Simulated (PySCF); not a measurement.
# SrTe at other levels of theory, part 2 of 3

PySCF 2.14.0; each run moves one setting of the base script, with the edits that it forces. Earlier steps stand in the parts before.

## Step 5: M062x (RKS)

Variant 3 changes functional: none (Hartree–Fock) → m062x; SCF type: RHF → RKS; step after the SCF: mp2 → analyze.

Contents of input.py:

```python
from pyscf import gto, dft

mol = gto.M(
    atom='Sr 0 0 0; Te 0 0 2.677',
    basis='lanl2dz',
    ecp={'Sr': 'lanl2dz', 'Te': 'lanl2dz'},
    charge=0,
    spin=0,
    verbose=4,
)
mf = dft.RKS(mol, xc='m062x')
mf.kernel()
mf.mulliken_pop()
mf.dip_moment()
print('orbital energies (hartree):', mf.mo_energy[..., max(0, mol.nelec[1]-3):mol.nelec[0]+3].round(4))
```

Started as:

```console
python input.py
```

The program printed:

```text
[... 20 set-up lines left out, the same as in an earlier log ...]
******** <class 'pyscf.dft.rks.RKS'> ********
method = RKS
[... 12 set-up lines left out, the same as in an earlier log ...]
XC library pyscf.dft.libxc version 7.0.0
    S. Lehtola, C. Steigemann, M. J.T. Oliveira, and M. A.L. Marques.,  SoftwareX 7, 1–5 (2018)
XC functionals = m062x
    Y. Zhao and D. G. Truhlar.,  Theor. Chem. Acc. 120, 215 (2008)
    Y. Zhao and D. G. Truhlar.,  Theor. Chem. Acc. 120, 215 (2008)
radial grids:
    Treutler-Ahlrichs [JCP 102, 346 (1995); DOI:10.1063/1.469408] (M4) radial grids
[... 1 set-up line left out, the same as in an earlier log ...]
becke partition: Becke, JCP 88, 2547 (1988); DOI:10.1063/1.454033
pruning grids: <function nwchem_prune>
grids dens level: 3
symmetrized grids: False
atomic radii adjust function: <function treutler_atomic_radii_adjust>
small_rho_cutoff = 0
[... 2 set-up lines left out, the same as in an earlier log ...]
tot grids = 43872
init E= -36.082715906172
  HOMO = -0.031372425351698  LUMO = 0.0343358765974944  gap/eV = 1.78801
cycle= 1 E= -38.0825070460824  delta_E=   -2  |g|= 0.734  |ddm|= 4.12
  HOMO = -0.184535616995406  LUMO = -0.124050147418741  gap/eV = 1.64589
cycle= 2 E= -38.2036427716302  delta_E= -0.121  |g|= 0.439  |ddm|= 2.38
  HOMO = -0.300906890821457  LUMO = -0.113398589207492  gap/eV = 5.10236
cycle= 3 E= -38.262725259638  delta_E= -0.0591  |g|= 0.282  |ddm|= 1.46
  HOMO = -0.197946358042262  LUMO = -0.0905714738753336  gap/eV = 2.92182
cycle= 4 E= -38.3362957062039  delta_E= -0.0736  |g|= 0.0264  |ddm|= 0.684
  HOMO = -0.207511687637111  LUMO = -0.103260419337174  gap/eV = 2.83682
cycle= 5 E= -38.3369169781881  delta_E= -0.000621  |g|= 0.0212  |ddm|= 0.147
  HOMO = -0.212044900365748  LUMO = -0.1003065592409  gap/eV = 3.04056
cycle= 6 E= -38.3372517948745  delta_E= -0.000335  |g|= 0.00289  |ddm|= 0.0433
  HOMO = -0.212589464007594  LUMO = -0.101175183256679  gap/eV = 3.03174
cycle= 7 E= -38.3372673755091  delta_E= -1.56e-05  |g|= 0.000653  |ddm|= 0.015
  HOMO = -0.212768190210462  LUMO = -0.101231355942873  gap/eV = 3.03507
cycle= 8 E= -38.3372688215945  delta_E= -1.45e-06  |g|= 0.000194  |ddm|= 0.00542
  HOMO = -0.212783099795677  LUMO = -0.10118860921693  gap/eV = 3.03664
cycle= 9 E= -38.3372688976585  delta_E= -7.61e-08  |g|= 2.49e-05  |ddm|= 0.00126
  HOMO = -0.212777727399415  LUMO = -0.101180153087254  gap/eV = 3.03672
cycle= 10 E= -38.3372688985125  delta_E= -8.54e-10  |g|= 2.07e-06  |ddm|= 0.000199
  HOMO = -0.21277787925433  LUMO = -0.101179360528848  gap/eV = 3.03675
Extra cycle  E= -38.337268898513  delta_E= -4.55e-13  |g|= 2.97e-06  |ddm|= 1.61e-05
converged SCF energy = -38.337268898513
 ** Mulliken pop  **
pop of  0 Sr 4s           2.00690
pop of  0 Sr 5s           0.27335
pop of  0 Sr 6s           0.46135
pop of  0 Sr 4px          1.99638
pop of  0 Sr 4py          1.99638
pop of  0 Sr 4pz          1.99182
pop of  0 Sr 5px          0.18738
pop of  0 Sr 5py          0.18738
pop of  0 Sr 5pz          0.03215
pop of  0 Sr 6px          0.00913
pop of  0 Sr 6py          0.00913
pop of  0 Sr 6pz          0.01050
pop of  1 Te 5s           0.73138
pop of  1 Te 6s           1.24667
pop of  1 Te 5px          0.80864
pop of  1 Te 5py          0.80864
pop of  1 Te 5pz          0.57260
pop of  1 Te 6px          0.99846
pop of  1 Te 6py          0.99846
pop of  1 Te 6pz          0.67327
 ** Mulliken atomic charges  **
charge of    0Sr =      0.83812
charge of    1Te =     -0.83812
Dipole moment(X, Y, Z, Debye): -0.00000, -0.00000, -10.34822
orbital energies (hartree): [-0.2342 -0.2128 -0.2128 -0.1012 -0.0279 -0.0279]
```

Run time: 1.5 s. Hardware: 1 thread, shared host.

This run: E(SCF) = -38.337269 Eh, 10 cycles, μ = 10.35 D.

(Continued in part 3 of 3.)
